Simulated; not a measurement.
# CH10HfN2OSi: single points with varied inputs, part 2 of 2

Gaussian basis; the settings change from run to run. The steps go on from the part before.

## Step 8: B2GP-PLYP/def2-TZVP

This run has multiplicity 3.

File in.yaml:

```yaml
crystal:
  periodic: [false, false, false]
  atoms:
    - {symbol: C, position_ang: [-0.550092, -1.761147, 1.316015]}
    - {symbol: Hf, position_ang: [0.534149, -0.295909, 0.022827]}
    - {symbol: N, position_ang: [1.420537, -1.350739, -1.473837]}
    - {symbol: N, position_ang: [1.958255, 0.528432, 1.223692]}
    - {symbol: O, position_ang: [-0.777923, 1.006722, -0.603877]}
    - {symbol: Si, position_ang: [-1.849633, 2.162880, -1.015947]}
    - {symbol: H, position_ang: [0.102042, -2.584488, 1.630511]}
    - {symbol: H, position_ang: [-1.404128, -2.204259, 0.790023]}
    - {symbol: H, position_ang: [-0.934990, -1.295704, 2.230999]}
    - {symbol: H, position_ang: [1.951100, -2.199103, -1.323305]}
    - {symbol: H, position_ang: [1.373174, -1.179770, -2.468331]}
    - {symbol: H, position_ang: [2.955106, 0.377693, 1.160827]}
    - {symbol: H, position_ang: [1.786174, 1.208580, 1.951685]}
    - {symbol: H, position_ang: [-3.161579, 1.550780, -1.358041]}
    - {symbol: H, position_ang: [-2.046171, 3.112876, 0.112999]}
    - {symbol: H, position_ang: [-1.356010, 2.923146, -2.196261]}
basis:
  gaussian: {orbitals: def2-TZVP}
magnetization: {spin_polarized: true, initial_magnetization: 2}
hamiltonian: {xc: {name: B2GP-PLYP}}
output: {forces: true}
```

The run is started by

```bash
$ dft run in.yaml --threads 2 --pin off --events-out ev --progress --plain --max-ram 22528MiB --backend cpu
```

Standard output (excerpt; [...] marks lines left out):

```text
Functional definition: B2GP-PLYP
  name "B2GP-PLYP"
  cite "Karton, Tarnopolsky, Lamère, Schatz & Martin, J. Phys. Chem. A 112, 12868 (2008) doi:10.1021/jp801805p"
  cite "Becke, Phys. Rev. A 38, 3098 (1988) doi:10.1103/PhysRevA.38.3098"
  cite "Lee, Yang & Parr, Phys. Rev. B 37, 785 (1988) doi:10.1103/PhysRevB.37.785"
[...]
1862 factors; integrals over basis functions are off by at most 1.5e-3 eV
[...]
mean field -15385.79991161 eV, -565.4177178821 hartree, gradient 8.0e-6 eV, S^2 2.005429; 8 other end points of the search recorded, 0 dependent functions left out
9 core orbitals not correlated: weight in the atoms' cores, before any rotation towards them, 1.000 or more for the frozen orbitals, at most 0.000 for the correlated occupied ones
reference -15385.80009941 eV, -565.4177247834 hartree; 24, 22 occupied and 228, 230 virtual orbitals, 1862 factors
[...]
Atom 6 at     0.102042    -2.584488     1.630511 Å, force     0.024076     0.023695    -0.079630 eV/Å
Atom 7 at    -1.404128    -2.204259     0.790023 Å, force     0.029905    -0.002207     0.009556 eV/Å
Atom 8 at    -0.934990    -1.295704     2.230999 Å, force     0.044434     0.120388    -0.094448 eV/Å
Atom 9 at     1.951100    -2.199103    -1.323305 Å, force     0.062927    -0.103190     0.083929 eV/Å
Atom 10 at     1.373174    -1.179770    -2.468331 Å, force    -0.012274     0.080872    -0.086789 eV/Å
Atom 11 at     2.955106     0.377693     1.160827 Å, force     1.861808    -0.407374    -0.158640 eV/Å
Atom 12 at     1.786174     1.208580     1.951685 Å, force    -0.425578     0.830055     0.873383 eV/Å
Atom 13 at    -3.161579     1.550780    -1.358041 Å, force     0.197917     0.049328     0.049155 eV/Å
Atom 14 at    -2.046171     3.112876     0.112999 Å, force     0.047410    -0.162018    -0.158764 eV/Å
Atom 15 at    -1.356010     2.923146    -2.196261 Å, force    -0.040684    -0.129505     0.159508 eV/Å
Dipole moment:     0.332553    -0.115098    -0.079823 e Å
```

It took 2.3 min on 2 threads of AMD EPYC 7R13, shared host; peak memory 1.5 GiB.

Largest force 4.340 eV/Å, dipole 1.73 D, ⟨S²⟩ 2.005.

## Step 9: BLYP/def2-mTZVP

Set apart from the defaults: atoms shaken by 0.08 Å, D3(BJ) with three-body dispersion, high accuracy.

File in.yaml:

```yaml
crystal:
  periodic: [false, false, false]
  atoms:
    - {symbol: C, position_ang: [-0.481286, -1.817419, 1.395896]}
    - {symbol: Hf, position_ang: [0.615812, -0.345572, 0.104223]}
    - {symbol: N, position_ang: [1.479454, -1.372556, -1.547549]}
    - {symbol: N, position_ang: [1.943259, 0.444254, 1.160053]}
    - {symbol: O, position_ang: [-0.896739, 1.103759, -0.627806]}
    - {symbol: Si, position_ang: [-2.022248, 2.127864, -1.022302]}
    - {symbol: H, position_ang: [0.152058, -2.510772, 1.532626]}
    - {symbol: H, position_ang: [-1.489802, -2.276504, 0.947709]}
    - {symbol: H, position_ang: [-0.863182, -1.338073, 2.238975]}
    - {symbol: H, position_ang: [2.089364, -2.246706, -1.171740]}
    - {symbol: H, position_ang: [1.248467, -1.189247, -2.406717]}
    - {symbol: H, position_ang: [3.002771, 0.401043, 1.391194]}
    - {symbol: H, position_ang: [1.771128, 1.152228, 1.988031]}
    - {symbol: H, position_ang: [-3.153663, 1.606796, -1.318842]}
    - {symbol: H, position_ang: [-1.967305, 3.150396, 0.142252]}
    - {symbol: H, position_ang: [-1.337074, 2.942847, -2.352407]}
basis:
  gaussian: {orbitals: def2-mTZVP}
hamiltonian: {xc: {name: BLYP}, dispersion: d3bjatm}
accuracy: high
```

Same command.

Standard output:

```text
Functional definition: BLYP
  name "BLYP"
  cite "Becke, Phys. Rev. A 38, 3098 (1988) doi:10.1103/PhysRevA.38.3098"
  cite "Lee, Yang & Parr, Phys. Rev. B 37, 785 (1988) doi:10.1103/PhysRevB.37.785"
  parameter beta = 0.0042
  parameter a = 0.04918
  parameter b = 0.132
  parameter c = 0.2533
  parameter d = 0.349
  exchange = b88_x(beta = beta)
  correlation = lyp_c(a = a, b = b, c = c, d = d)
3546 factors; integrals over basis functions are off by at most 1.1e-7 eV
mean field evaluation 1: about -15368.2962 eV, gradient 1.5e2 eV
mean field evaluation 2: about -15097.3060 eV, gradient 3.3e2 eV
mean field evaluation 4: about -15403.4865 eV, gradient 6.0e1 eV
mean field evaluation 8: about -15411.7962 eV, gradient 1.7e0 eV
mean field evaluation 16: about -15411.7978 eV, gradient 2.3e-3 eV
mean field -15411.79783978 eV, -566.3731241203 hartree, gradient 6.9e-8 eV, S^2 0.000000; 0 other end points of the search recorded, 0 dependent functions left out
reference -15411.79792374 eV, -566.3731272056 hartree; 32, 32 occupied and 137, 137 virtual orbitals, 3546 factors
Total energy: -15412.49190639 eV, -566.3986305977 hartree
```

Run time: 11 s. Hardware: 2 threads of AMD EPYC 7R13, shared host; peak memory 0.83 GiB.

## Step 10: HSE06/def2-mTZVP

Options: charge -1, multiplicity 2, D3(BJ) dispersion, high accuracy.

File in.yaml:

```yaml
crystal:
  periodic: [false, false, false]
  atoms:
    - {symbol: C, position_ang: [-0.550092, -1.761147, 1.316015]}
    - {symbol: Hf, position_ang: [0.534149, -0.295909, 0.022827]}
    - {symbol: N, position_ang: [1.420537, -1.350739, -1.473837]}
    - {symbol: N, position_ang: [1.958255, 0.528432, 1.223692]}
    - {symbol: O, position_ang: [-0.777923, 1.006722, -0.603877]}
    - {symbol: Si, position_ang: [-1.849633, 2.162880, -1.015947]}
    - {symbol: H, position_ang: [0.102042, -2.584488, 1.630511]}
    - {symbol: H, position_ang: [-1.404128, -2.204259, 0.790023]}
    - {symbol: H, position_ang: [-0.934990, -1.295704, 2.230999]}
    - {symbol: H, position_ang: [1.951100, -2.199103, -1.323305]}
    - {symbol: H, position_ang: [1.373174, -1.179770, -2.468331]}
    - {symbol: H, position_ang: [2.955106, 0.377693, 1.160827]}
    - {symbol: H, position_ang: [1.786174, 1.208580, 1.951685]}
    - {symbol: H, position_ang: [-3.161579, 1.550780, -1.358041]}
    - {symbol: H, position_ang: [-2.046171, 3.112876, 0.112999]}
    - {symbol: H, position_ang: [-1.356010, 2.923146, -2.196261]}
basis:
  gaussian: {orbitals: def2-mTZVP}
total_charge: -1
magnetization: {spin_polarized: true, initial_magnetization: 1}
hamiltonian: {xc: {name: HSE06}, dispersion: d3bj}
accuracy: high
output: {forces: true}
```

Same command.

Standard output:

```text
Functional definition: HSE06
  name "HSE06"
  cite "Heyd, Scuseria & Ernzerhof, J. Chem. Phys. 118, 8207 (2003) doi:10.1063/1.1564060"
  cite "Krukau, Vydrov, Izmaylov & Scuseria, J. Chem. Phys. 125, 224106 (2006) doi:10.1063/1.2404663"
  cite "Heyd & Scuseria, J. Chem. Phys. 120, 7274 (2004) doi:10.1063/1.1668634"
  cite "Ernzerhof & Perdew, J. Chem. Phys. 109, 3313 (1998) doi:10.1063/1.476928"
  cite "Perdew, Burke & Ernzerhof, Phys. Rev. Lett. 77, 3865 (1996) doi:10.1103/PhysRevLett.77.3865"
  parent pbe
  parameter a = 0.25
  parameter omega = 0.11/bohr
  # The whole range is PBE's own exchange, as in plane waves. The composition of these papers is wPBEh.
  exchange = pbe_x - a*pbe_x_sr(omega) + a*exact_x_sr(omega)
  correlation = pbe_c
3517 factors; integrals over basis functions are off by at most 9.3e-8 eV
163 factors; integrals over basis functions are off by at most 4.2e-9 eV
mean field evaluation 1: about -15387.8446 eV, gradient 6.7e1 eV
mean field evaluation 2: about -15340.9232 eV, gradient 1.2e2 eV
mean field evaluation 4: about -15405.4110 eV, gradient 7.2e0 eV
mean field evaluation 8: about -15405.7106 eV, gradient 7.1e-1 eV
mean field evaluation 16: about -15405.7134 eV, gradient 3.5e-3 eV
mean field evaluation 32: about -15405.7134 eV, gradient 6.5e-8 eV
mean field -15405.71344731 eV, -566.1495268209 hartree, gradient 6.5e-8 eV, S^2 0.750546; 5 other end points of the search recorded, 0 dependent functions left out
the calculation of the forces begins
reference -15405.71345438 eV, -566.1495270808 hartree; 33, 32 occupied and 136, 137 virtual orbitals, 3517 factors
Total energy: -15405.97470124 eV, -566.1591277259 hartree
Atom 0 at    -0.550092    -1.761147     1.316015 Å, force    -0.091681    -0.119209     0.081867 eV/Å
Atom 1 at     0.534149    -0.295909     0.022827 Å, force     0.069154     0.195942    -0.136683 eV/Å
Atom 2 at     1.420537    -1.350739    -1.473837 Å, force    -0.007479     0.002827     0.043930 eV/Å
Atom 3 at     1.958255     0.528432     1.223692 Å, force     0.031777    -0.096787     0.070961 eV/Å
Atom 4 at    -0.777923     1.006722    -0.603877 Å, force    -0.188864     0.028419    -0.013165 eV/Å
Atom 5 at    -1.849633     2.162880    -1.015947 Å, force     0.224790    -0.173015     0.087591 eV/Å
Atom 6 at     0.102042    -2.584488     1.630511 Å, force     0.103314    -0.091259     0.016696 eV/Å
Atom 7 at    -1.404128    -2.204259     0.790023 Å, force    -0.101925    -0.034954    -0.076145 eV/Å
Atom 8 at    -0.934990    -1.295704     2.230999 Å, force    -0.038440     0.087476     0.084128 eV/Å
Atom 9 at     1.951100    -2.199103    -1.323305 Å, force     0.205249    -0.316063     0.168243 eV/Å
Atom 10 at     1.373174    -1.179770    -2.468331 Å, force    -0.097686     0.164337    -0.297952 eV/Å
Atom 11 at     2.955106     0.377693     1.160827 Å, force     0.309970    -0.107688    -0.095829 eV/Å
Atom 12 at     1.786174     1.208580     1.951685 Å, force    -0.166005     0.223401     0.165053 eV/Å
Atom 13 at    -3.161579     1.550780    -1.358041 Å, force    -0.161455     0.000487    -0.046256 eV/Å
Atom 14 at    -2.046171     3.112876     0.112999 Å, force    -0.078356     0.126668     0.069579 eV/Å
Atom 15 at    -1.356010     2.923146    -2.196261 Å, force    -0.012364     0.109416    -0.122019 eV/Å
Dipole moment:     0.306683    -0.122593     0.005111 e Å
```

It took 39 s on 2 threads of AMD EPYC 7R13, shared host; peak memory 1.4 GiB.

Largest force 0.413 eV/Å, ⟨S²⟩ 0.751.

## Step 11: All runs side by side

| level | charge | multiplicity | geometry | functions | energy (eV) | time |
| --- | --- | --- | --- | --- | --- | --- |
| wPBEh/def2-TZVPP | 1 | 2 | relaxed, point charge | 362 | -15403.212 | 30 s |
| revPBE/def2-SVPD | 0 | 1 | relaxed | 222 | -15408.192 | 21 s |
| wB97X-V/def2-TZVP | 0 | 1 | shaken | 261 | -15415.199 | 90 s |
| SVWN5/def2-TZVP | 0 | 1 | relaxed | 261 | -15334.609 | 2.8 s |
| BLYP/def2-mTZVP | 0 | 1 | scaled | 169 | -15414.334 | 3.8 s |
| B3LYP/x2c-TZVPPall | 0 | 1 | relaxed | 403 | -424456.473 | 5.5 s |
| B2GP-PLYP/def2-TZVP | 0 | 3 | relaxed | 261 | -15399.465 | 2.3 min |
| BLYP/def2-mTZVP | 0 | 1 | shaken | 169 | -15412.492 | 11 s |
| HSE06/def2-mTZVP | -1 | 2 | relaxed | 169 | -15405.975 | 39 s |

## Step 12: Summary of results

The summary covers parts 1 to 2.

| quantity | value |
| --- | --- |
| runs | 9 |
| quickest | SVWN5/def2-TZVP, 2.8 s |
| slowest | B2GP-PLYP/def2-TZVP, 2.3 min |
| spread of total energies, same state and geometry | 409121.9 eV |
| dipole, same state and geometry | 1.68 to 1.83 D |

In words: Run time spans a factor of 50, from SVWN5/def2-TZVP to B2GP-PLYP/def2-TZVP. The jobs differ in tasks and options as well as level. The totals spread over 409122 eV; they can't be compared across methods or bases. Some of these runs are scalar-relativistic and others not, which shifts the totals of all-electron atoms past neon by eV; core potentials, where a basis has them, take the core out of the total altogether. At the PBE0-D4/def2-TZVP geometry and in the same state, runs without warnings or point charges leave forces up to 0.72 eV/Å (SVWN5/def2-TZVP), against 4.7 eV/Å where the atoms were moved.
